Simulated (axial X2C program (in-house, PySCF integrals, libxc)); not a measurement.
# SrS: from the state search to constants

What are the state, bond length, wavenumber and bond energy of SrS, and what does spin–orbit coupling change?

The runs use an in-house X2C program for linear molecules on PySCF integrals; all-electron X2C, Sr dyall-cv3z, S dyall-av3z.

All values are calculated.

**What was measured.**

From Huber and Herzberg, Constants of Diatomic Molecules, 1979, for the gas: bond length Re 2.4405 Å; harmonic wavenumber ωe 388.38 cm⁻¹.

How close the calculation comes is told below.

### Step 1. Input

Input file task.json:

```json
{"zs": [38, 16], "q": 0, "bas": ["dyall-cv3z", "dyall-av3z"], "levels": ["PBE0", "HF", "B3LYP"], "cc": true, "r0": 2.51, "thr": -1.0, "nmax": 90, "npts": 10, "nst": 2, "ntry": 6}
```

Keys: zs atomic numbers; q charge; bas basis sets; levels methods (HF also brings MP2); cc coupled cluster on or off; r0 starting distance in Å; thr threshold in hartree for freezing inner shells (an s shell follows its p shell); nmax most natural virtual spinors; npts points asked for on the curve; nst determinants followed; ntry starts of the search.

On the command line:

```
$ python so2c.py task.json out
```

Spin-free means the one-electron spin-free X2C Hamiltonian; two-component (2c) means X2C with spin–orbit coupling and atomic mean-field two-electron Coulomb and Gaunt terms. Basis: Sr dyall-cv3z contracted to [13s12p8d5f1g], S dyall-av3z contracted to [9s8p3d2f]; Gaussian nuclei, density fitting. Masses: Sr 87.906 u, S 31.972 u.

Notation: σ, π±, δ± give the projection m of an orbital's angular momentum (0, ±1, ±2), α and β its spin, Λ and M_S the sums; ω is the projection of a spinor's total angular momentum and Ω the sum. Logs are in hartree.

The results follow Hamiltonian by Hamiltonian and level by level.

### Step 2. State search with PBE0

PBE0 moves the distance from 2.510 Å to 2.422 Å and compares determinants there.

Spin-free determinants:

| ΔE (eV) | state | open shells |
| --- | --- | --- |
| 0.00 | M_S = 0, Λ = 0 | closed shell |
| 1.36 | M_S = 1, Λ = 1 | beyond closed shells: σα, π+α, π+β, π-α |
| 1.38 | M_S = 0, Λ = 1 | beyond closed shells: σβ, π+α, π+β, π-α |
| 1.43 | M_S = 1, Λ = 0 | beyond closed shells: 2 × σα |
| 3.04 | M_S = 1, Λ = 2 | beyond closed shells: 2 × π+α, π+β, π-α |
| 3.04 | M_S = 1, Λ = 0 | beyond closed shells: π+α, π+β, 2 × π-α |
| 3.05 | M_S = 0, Λ = 2 | beyond closed shells: π+α, 2 × π+β, π-α |

Two-component determinants:

| ΔE (eV) | state | open shells |
| --- | --- | --- |
| 0.00 | Ω = 0 | closed shell |
| 1.34 | Ω = 2 | excess of +ω over −ω: ω = 1/2, ω = 3/2 |
| 1.36 | Ω = 1 | excess of +ω over −ω: ω = -1/2, ω = 3/2 |
| 1.40 | Ω = 1 | excess of +ω over −ω: 2 × ω = 1/2 |
| 3.04 | Ω = 3 | excess of +ω over −ω: 2 × ω = 3/2 |
| 3.09 | Ω = 1 | excess of +ω over −ω: ω = -1/2, ω = 3/2 |
| 3.09 | Ω = 2 | excess of +ω over −ω: ω = 1/2, ω = 3/2 |

### Step 3. PBE0, spin-free

State followed: M_S = 0, Λ = 0 (closed shell). The scan is laid around 2.422 Å, a first estimate of the minimum, and this SCF restarts from the orbitals of the search.

Output at 2.422 Å:

```text
spin-free X2C-1e  PBE0
basis functions 195  fitting functions 1000  grid points 5080
iter        total energy     max residual
   1      -3578.187407916     6.53e-05
   2      -3578.187407935     2.77e-05
   3      -3578.187407937     1.23e-05
converged
one-electron -5218.16566325  Coulomb 1638.57529904  exact exchange -32.30788585  xc functional -99.12967985  nuclear repulsion 132.84052198
```

Along the bond, energies from the lowest point:

```csv
R (Å),E (eV),μ (D),HOMO (eV),LUMO (eV),iterations
2.107,1.0244,-8.69,-4.81,-1.74,28
2.204,0.4323,-9.50,-4.92,-1.89,23
2.277,0.1740,-10.03,-4.98,-2.00,23
2.349,0.0388,-10.51,-4.93,-2.11,23
2.422,0.0000,-10.95,-4.81,-2.21,3
2.507,0.0480,-11.39,-4.70,-2.33,23
2.591,0.1700,-11.77,-4.60,-2.45,21
2.700,0.4015,-12.17,-4.51,-2.59,23
2.834,0.7522,-12.53,-4.44,-2.75,22
3.027,1.3138,-12.83,-4.40,-2.96,21
```

Dipoles are positive if S is the positive end.

Outer orbitals at the reference distance:

```tsv
symmetry	occupied	ε (eV)	atomic character
π+α	yes	-24.03	98% Sr p
π-α	yes	-24.03	98% Sr p
σα	yes	-24.00	93% Sr p, 2% S p, 2% S s
σα	yes	-15.11	76% S s, 8% Sr d, 8% Sr p
σα	yes	-5.05	72% S p, 12% Sr s, 11% Sr d
π+α	yes	-4.81	78% S p, 15% Sr d, 3% Sr p
π-α	yes	-4.81	78% S p, 15% Sr d, 3% Sr p
σα	no	-2.21	58% Sr s, 23% Sr p, 10% S p
π+α	no	-0.66	81% Sr p, 18% Sr d
π-α	no	-0.66	81% Sr p, 18% Sr d
σα	no	-0.50	52% Sr p, 33% Sr d, 7% S p
```

PBE0 fields in the half plane through the axis: z from -2.4 to 4.8 Å across, distance from the axis 0.15 to 2.25 Å upwards; Sr lies at z = 0 and S at z = 2.422 Å; the ELF is damped to zero where the density is low.

log10 density (e/bohr³). Ten even steps from ' ' (-4.28 ) to '@' (1.53 ):
```
        ..............::::::::::::::::......      
  ................::::::::----------::::::....    
......::::::::::::::--------------------::::....  
....::::::------==--------============----::::....
..::::----====++++++========++++++++====----::::..
::::----====++******++++==++++++++++++++==----::..
::::----==++****##****++++++++******++++==----::..
::::--====++**%%@@%%**++++++**##@@##**++====--::..
```

ELF. Ten even steps from '0' (0.00 ) to '9' (0.88 ):
```
0000000000023443322100000
0000000000025665543210000
0110000000015777766532100
1221011221015888888753200
2321236887214899999875310
3332368999723899899986420
4433589323843881118997521
4434696636553845873998531
```

Re = 2.420 Å, ωe = 406 cm⁻¹, ωexe = 1.06 cm⁻¹, Be = 0.1228 cm⁻¹, De = 3.64 eV, μ = -10.94 D.

### Step 4. HF, spin-free

The SCF at the reference distance of 2.422 Å:

```text
spin-free X2C-1e  HF
basis functions 195  fitting functions 1000  grid points 5080
iter        total energy     max residual
   1      -3575.981385644     3.42e-01
   2      -3576.005911309     9.86e-03
   3      -3576.006758141     1.78e-02
   4      -3576.007079505     3.03e-03
   5      -3576.007122700     1.03e-03
   6      -3576.007134687     7.41e-04
   7      -3576.007136436     1.65e-04
   8      -3576.007136757     6.30e-05
   9      -3576.007136795     3.50e-05
  10      -3576.007136800     5.75e-06
  11      -3576.007136800     2.21e-06
converged
one-electron -5217.45706124  Coulomb 1637.94167130  exact exchange -129.33226884  xc functional 0.00000000  nuclear repulsion 132.84052198
```

Re = 2.465 Å, ωe = 405 cm⁻¹, ωexe = 1.01 cm⁻¹, Be = 0.1184 cm⁻¹, De = 1.50 eV, μ = -13.77 D.

### Step 5. B3LYP, spin-free

The SCF at the reference distance of 2.422 Å:

```text
spin-free X2C-1e  B3LYP
basis functions 195  fitting functions 1000  grid points 5080
iter        total energy     max residual
   1      -3578.700395102     5.21e-02
   2      -3578.702337086     2.08e-03
   3      -3578.702455020     2.76e-03
   4      -3578.702473143     8.71e-04
   5      -3578.702485067     4.92e-04
   6      -3578.702486280     2.17e-04
   7      -3578.702486511     5.50e-05
   8      -3578.702486521     3.22e-05
   9      -3578.702486523     2.88e-06
converged
one-electron -5218.04521508  Coulomb 1638.44107156  exact exchange -25.84112634  xc functional -106.09773865  nuclear repulsion 132.84052198
```

Re = 2.448 Å, ωe = 388 cm⁻¹, ωexe = 1.09 cm⁻¹, Be = 0.12 cm⁻¹, De = 3.41 eV, μ = -10.56 D.

### Step 6. MP2 and beyond, spin-free

Correlated methods: 8 electrons correlated (frozen shells, counted by type: Sr 4 s, 3 p, 1 d; S 2 s, 1 p), 262 virtual spinors in MP2, 90 natural virtuals in coupled cluster.

Output of the correlated part at 2.422 Å:

```text
correlated 8  virtual 262  natural virtual 90  E(MP2) -0.210885758  MP2 remainder -0.002605230
iter   CCSD correlation   residual
   1     -0.211730050   1.27e-01
   2     -0.216121170   6.77e-02
   3     -0.218294356   1.83e-02
   4     -0.218331293   6.35e-03
   5     -0.218319827   2.51e-03
   6     -0.218329254   9.96e-04
   7     -0.218328270   3.93e-04
   8     -0.218330362   1.26e-04
   9     -0.218329639   4.10e-05
  10     -0.218329465   1.31e-05
  11     -0.218329271   5.29e-06
  12     -0.218329257   2.33e-06
(T) -0.013612701  T1 0.0251  D1 0.0416  max T2 0.057
```

T1 in the output is the amplitude norm over the root of the electron number; divide by √2 for the Lee–Taylor value.

MP2: Re = 2.501 Å, ωe = 367 cm⁻¹, Be = 0.115 cm⁻¹, De = 3.48 eV.

CCSD: Re = 2.488 Å, ωe = 381 cm⁻¹, ωexe = 1.21 cm⁻¹, Be = 0.1162 cm⁻¹, De = 2.93 eV. T1 at Re = 0.019 (Lee–Taylor, the printed value over √2).

CCSD(T): Re = 2.502 Å, ωe = 366 cm⁻¹, ωexe = 1.29 cm⁻¹, Be = 0.1149 cm⁻¹, De = 3.18 eV. T1 at Re = 0.020 (Lee–Taylor, the printed value over √2).

### Step 7. A higher determinant, spin-free

State: M_S = 1, Λ = 1 (beyond closed shells: σα, π+α, π+β, π-α).

Output at the reference distance:

```text
spin-free X2C-1e  PBE0
basis functions 195  fitting functions 1000  grid points 5080
iter        total energy     max residual
   1      -3578.137277021     1.03e-05
   2      -3578.137277023     3.79e-06
converged
one-electron -5216.29760722  Coulomb 1636.70067353  exact exchange -32.30501546  xc functional -99.07584985  nuclear repulsion 132.84052198
```

```csv
R (Å),E above the lowest PBE0 point (eV)
2.107,3.529
2.204,2.556
2.277,2.030
2.349,1.642
2.422,1.364
2.507,1.152
2.591,1.033
2.700,0.981
2.834,1.025
```

No constants are quoted: too few points lie around the minimum for a second fit to confirm the first.

### Step 8. The spin-free curves together

Energy (eV) of the followed determinant, spin-free, from each level's lowest point:

```csv
R (Å),PBE0,HF,MP2,CCSD,CCSD(T),B3LYP
2.107,1.024,1.370,1.485,n/a,n/a,1.151
2.204,0.432,0.641,0.745,0.710,0.752,0.518
2.277,0.174,0.299,0.387,0.358,0.391,0.230
2.349,0.039,0.095,0.161,0.139,0.164,0.066
2.422,0.000,0.001,0.039,0.027,0.041,0.000
2.507,0.048,0.000,0.000,0.000,0.000,0.017
2.591,0.170,0.087,0.043,0.057,0.041,0.109
2.700,0.402,0.289,0.181,0.216,0.177,0.303
2.834,0.752,0.621,0.430,n/a,n/a,0.611
3.027,1.314,1.163,0.879,n/a,n/a,1.115
```

### Step 9. PBE0, 2c

State followed: Ω = 0 (closed shell). The scan is laid around 2.422 Å, a first estimate of the minimum, and this SCF restarts from the orbitals of the search.

Output at 2.422 Å:

```text
two-component X2C + atomic mean field  PBE0
basis functions 195  fitting functions 1000  grid points 5080
iter        total energy     max residual
   1      -3576.949899219     4.77e-05
   2      -3576.949899219     3.61e-06
converged
one-electron -5214.88858436  Coulomb 1637.86904540  exact exchange -32.29325885  xc functional -99.08560240  nuclear repulsion 132.84052198  atomic mean-field constant -1.39202100
```

Along the bond, energies from the lowest point:

```csv
R (Å),E (eV),μ (D),HOMO (eV),LUMO (eV),iterations
2.107,1.0234,-8.68,-4.81,-1.74,28
2.204,0.4316,-9.49,-4.92,-1.89,23
2.277,0.1736,-10.02,-4.98,-2.00,23
2.349,0.0386,-10.51,-4.91,-2.11,22
2.422,0.0000,-10.94,-4.79,-2.21,2
2.507,0.0482,-11.38,-4.68,-2.33,23
2.591,0.1705,-11.76,-4.58,-2.45,22
2.700,0.4022,-12.16,-4.49,-2.59,25
2.834,0.7530,-12.52,-4.42,-2.75,24
3.027,1.3140,-12.78,-4.38,-2.96,26
```

Dipoles are positive if S is the positive end.

Outer spinors at the reference distance:

```
  ω  occupied  ε (eV)             atomic character     λ mixture
1/2       yes  -24.75                     97% Sr p  68% π, 32% σ
3/2       yes  -23.64                     98% Sr p        100% π
1/2       yes  -23.63                     94% Sr p  68% σ, 32% π
1/2       yes  -15.11    76% S s, 8% Sr d, 8% Sr p        100% σ
1/2       yes   -5.05  72% S p, 12% Sr s, 11% Sr d   99% σ, 1% π
1/2       yes   -4.84   78% S p, 15% Sr d, 3% Sr p   99% π, 1% σ
3/2       yes   -4.79   78% S p, 15% Sr d, 3% Sr p        100% π
1/2        no   -2.21  58% Sr s, 23% Sr p, 10% S p        100% σ
1/2        no   -0.68           80% Sr p, 18% Sr d   99% π, 1% σ
3/2        no   -0.65           81% Sr p, 18% Sr d        100% π
1/2        no   -0.49   52% Sr p, 33% Sr d, 7% S p   99% σ, 1% π
```

PBE0 fields in the half plane through the axis: z from -2.4 to 4.8 Å across, distance from the axis 0.15 to 2.25 Å upwards; Sr lies at z = 0 and S at z = 2.422 Å; the ELF is damped to zero where the density is low.

log10 density (e/bohr³). Ten even steps from ' ' (-4.28 ) to '@' (1.53 ):
```
        ..............::::::::::::::::......      
  ................::::::::----------::::::....    
......::::::::::::::--------------------::::....  
....::::::------==--------============----::::....
..::::----====++++++========++++++++====----::::..
::::----====++******++++==++++++++++++++==----::..
::::----==++****##****++++++++******++++==----::..
::::--====++**%%@@%%**++++++**##@@##**++====--::..
```

ELF. Ten even steps from '0' (0.00 ) to '9' (0.88 ):
```
0000000000023443322100000
0000000000025665543210000
0110000000015777766532100
1221011221015888888753200
2321236887214899999875310
3332468999723899899986420
4433589323843881118997521
4434696636553845873998531
```

Re = 2.420 Å, ωe = 406 cm⁻¹, ωexe = 1.06 cm⁻¹, Be = 0.1228 cm⁻¹, De = 3.64 eV, μ = -10.93 D.

### Step 10. HF, 2c

Output at 2.422 Å:

```text
two-component X2C + atomic mean field  HF
basis functions 195  fitting functions 1000  grid points 5080
iter        total energy     max residual
   1      -3574.744073366     3.42e-01
   2      -3574.768589720     9.84e-03
   3      -3574.769437077     1.78e-02
   4      -3574.769757710     3.02e-03
   5      -3574.769800582     1.03e-03
   6      -3574.769812429     7.37e-04
   7      -3574.769814155     1.63e-04
   8      -3574.769814472     6.28e-05
   9      -3574.769814510     3.50e-05
  10      -3574.769814515     5.81e-06
  11      -3574.769814516     2.59e-06
converged
one-electron -5214.17705496  Coulomb 1637.23233634  exact exchange -129.27359688  xc functional 0.00000000  nuclear repulsion 132.84052198  atomic mean-field constant -1.39202100
```

Re = 2.464 Å, ωe = 405 cm⁻¹, ωexe = 1.01 cm⁻¹, Be = 0.1184 cm⁻¹, De = 1.50 eV, μ = -13.76 D.

### Step 11. B3LYP, 2c

The SCF at the reference distance of 2.422 Å:

```text
two-component X2C + atomic mean field  B3LYP
basis functions 195  fitting functions 1000  grid points 5080
iter        total energy     max residual
   1      -3577.462694053     5.30e-02
   2      -3577.464635207     2.09e-03
   3      -3577.464754410     2.84e-03
   4      -3577.464772754     8.67e-04
   5      -3577.464784590     5.08e-04
   6      -3577.464785818     2.09e-04
   7      -3577.464786050     4.84e-05
   8      -3577.464786060     2.83e-05
   9      -3577.464786063     3.30e-06
converged
one-electron -5214.76776606  Coulomb 1637.73442729  exact exchange -25.82942120  xc functional -106.05052707  nuclear repulsion 132.84052198  atomic mean-field constant -1.39202100
```

Re = 2.447 Å, ωe = 388 cm⁻¹, ωexe = 1.1 cm⁻¹, Be = 0.12 cm⁻¹, De = 3.41 eV, μ = -10.55 D.

### Step 12. Correlated methods, 2c

Correlated methods: 8 electrons correlated (frozen shells, counted by type: Sr 4 s, 3 p, 1 d; S 2 s, 1 p), 262 virtual spinors in MP2, 90 natural virtuals in coupled cluster.

Output of the correlated part at 2.422 Å:

```text
correlated 8  virtual 262  natural virtual 90  E(MP2) -0.210891876  MP2 remainder -0.002600814
iter   CCSD correlation   residual
   1     -0.211753683   1.27e-01
   2     -0.216144466   6.75e-02
   3     -0.218314244   1.83e-02
   4     -0.218350350   6.31e-03
   5     -0.218339072   2.49e-03
   6     -0.218348383   9.85e-04
   7     -0.218347397   3.89e-04
   8     -0.218349479   1.25e-04
   9     -0.218348756   4.08e-05
  10     -0.218348586   1.30e-05
  11     -0.218348393   5.26e-06
  12     -0.218348379   2.32e-06
(T) -0.013611711  T1 0.0250  D1 0.0414  max T2 0.056
```

MP2: Re = 2.500 Å, ωe = 367 cm⁻¹, Be = 0.115 cm⁻¹, De = 3.46 eV.

CCSD: Re = 2.487 Å, ωe = 381 cm⁻¹, ωexe = 1.22 cm⁻¹, Be = 0.1162 cm⁻¹, De = 2.92 eV. T1 at Re = 0.019 (Lee–Taylor, the printed value over √2).

CCSD(T): Re = 2.502 Å, ωe = 366 cm⁻¹, ωexe = 1.29 cm⁻¹, Be = 0.1149 cm⁻¹, De = 3.16 eV. T1 at Re = 0.020 (Lee–Taylor, the printed value over √2).

### Step 13. A higher determinant, 2c

State: Ω = 2 (excess of +ω over −ω: ω = 1/2, ω = 3/2).

Output at the reference distance:

```text
two-component X2C + atomic mean field  PBE0
basis functions 195  fitting functions 1000  grid points 5080
iter        total energy     max residual
   1      -3576.900541569     3.28e-05
   2      -3576.900541570     6.05e-06
converged
one-electron -5213.02475860  Coulomb 1635.99790934  exact exchange -32.29037815  xc functional -99.03181513  nuclear repulsion 132.84052198  atomic mean-field constant -1.39202100
```

```csv
R (Å),E above the lowest PBE0 point (eV)
2.107,3.503
2.204,2.532
2.277,2.007
2.349,1.620
2.422,1.343
2.507,1.131
2.591,1.013
2.700,0.961
2.834,1.006
```

No constants are quoted: too few points lie around the minimum for a second fit to confirm the first.

### Step 14. The 2c curves together

Energy (eV) of the followed determinant, 2c, from each level's lowest point:

```csv
R (Å),PBE0,HF,MP2,CCSD,CCSD(T),B3LYP
2.107,1.023,1.369,1.485,n/a,n/a,1.150
2.204,0.432,0.641,0.744,0.710,0.751,0.517
2.277,0.174,0.299,0.386,0.357,0.391,0.230
2.349,0.039,0.095,0.160,0.139,0.163,0.066
2.422,0.000,0.001,0.039,0.027,0.041,0.000
2.507,0.048,0.000,0.000,0.000,0.000,0.017
2.591,0.170,0.087,0.043,0.057,0.041,0.109
2.700,0.402,0.289,0.181,0.216,0.177,0.304
2.834,0.753,0.621,0.430,n/a,n/a,0.611
3.027,1.314,1.162,0.881,n/a,n/a,1.113
```

Time for the job: 2 min (1 thread of Arm Neoverse V2, shared host); peak memory 0.56 GiB.

### Step 15. Results

Lowest determinant that the search found at its distance, spin-free: M_S = 0, Λ = 0 (closed shell).

Lowest determinant that the search found at its distance, 2c: Ω = 0 (closed shell).

| Hamiltonian | level | Re (Å) | ωe (cm⁻¹) | De (eV) | μ (D) |
| --- | --- | --- | --- | --- | --- |
| spin-free | PBE0 | 2.420 | 406 | 3.64 | -10.94 |
| spin-free | HF | 2.465 | 405 | 1.50 | -13.77 |
| spin-free | MP2 | 2.501 | 367 | 3.48 | n/a |
| spin-free | CCSD | 2.488 | 381 | 2.93 | n/a |
| spin-free | CCSD(T) | 2.502 | 366 | 3.18 | n/a |
| spin-free | B3LYP | 2.448 | 388 | 3.41 | -10.56 |
| 2c | PBE0 | 2.420 | 406 | 3.64 | -10.93 |
| 2c | HF | 2.464 | 405 | 1.50 | -13.76 |
| 2c | MP2 | 2.500 | 367 | 3.46 | n/a |
| 2c | CCSD | 2.487 | 381 | 2.92 | n/a |
| 2c | CCSD(T) | 2.502 | 366 | 3.16 | n/a |
| 2c | B3LYP | 2.447 | 388 | 3.41 | -10.55 |

Dipoles are positive if S is the positive end.

Measured (Huber and Herzberg, Constants of Diatomic Molecules, 1979): Re = 2.4405 Å, ωe = 388.38 cm⁻¹.

Differences from the measured constants (2c results):

```csv
level,Re (mÅ),ωe (%)
PBE0,-21,+4.5
HF,+24,+4.4
MP2,+60,-5.4
CCSD,+47,-2.0
CCSD(T),+61,-5.7
B3LYP,+7,0.0
```

Time per point (s) on 1 thread of Arm Neoverse V2, shared host (2c runs; CCSD comes with the CCSD(T) run); the times are rough: PBE0 0.79, HF 0.53, MP2 0.63, CCSD(T) 2.4, B3LYP 0.84.

The cheapest levels within 12 mÅ and 2.5 % of the measured constants: B3LYP (0.84 s). The dearest run takes 2.4 s.

**Reading.** Against the measured constants, the bond length is nearest at B3LYP (+7 mÅ) and farthest at CCSD(T) (+61 mÅ); the wavenumber is nearest at B3LYP (0.0 %) and farthest at CCSD(T) (-5.7 %). At CCSD(T), going from spin-free to two-component changes Re by 0 mÅ, ωe by 0.0 %, which is small (part of it comes from the scalar share of the two-electron terms). De moves by -0.02 eV; both De rest on single-determinant atoms, which can miss part of an open shell's spin–orbit lowering.

De refers to Sr + S, each in the lowest determinant found, which need not be this curve's own limit. The state is a single determinant with fixed occupations, the lowest that a limited PBE0 search found. Closed shells are restricted here (equal orbitals for both partners), which fails at long range if the bond breaks into open shells. Dissociation energies refer to the lowest single-determinant-based atoms at the same level and basis. CCSD and (T) use frozen natural virtuals with an MP2 correction for the truncation. With the outer-core shells frozen, correlated bond lengths of heavy atoms tend to come out a few hundredths of an ångström too long.
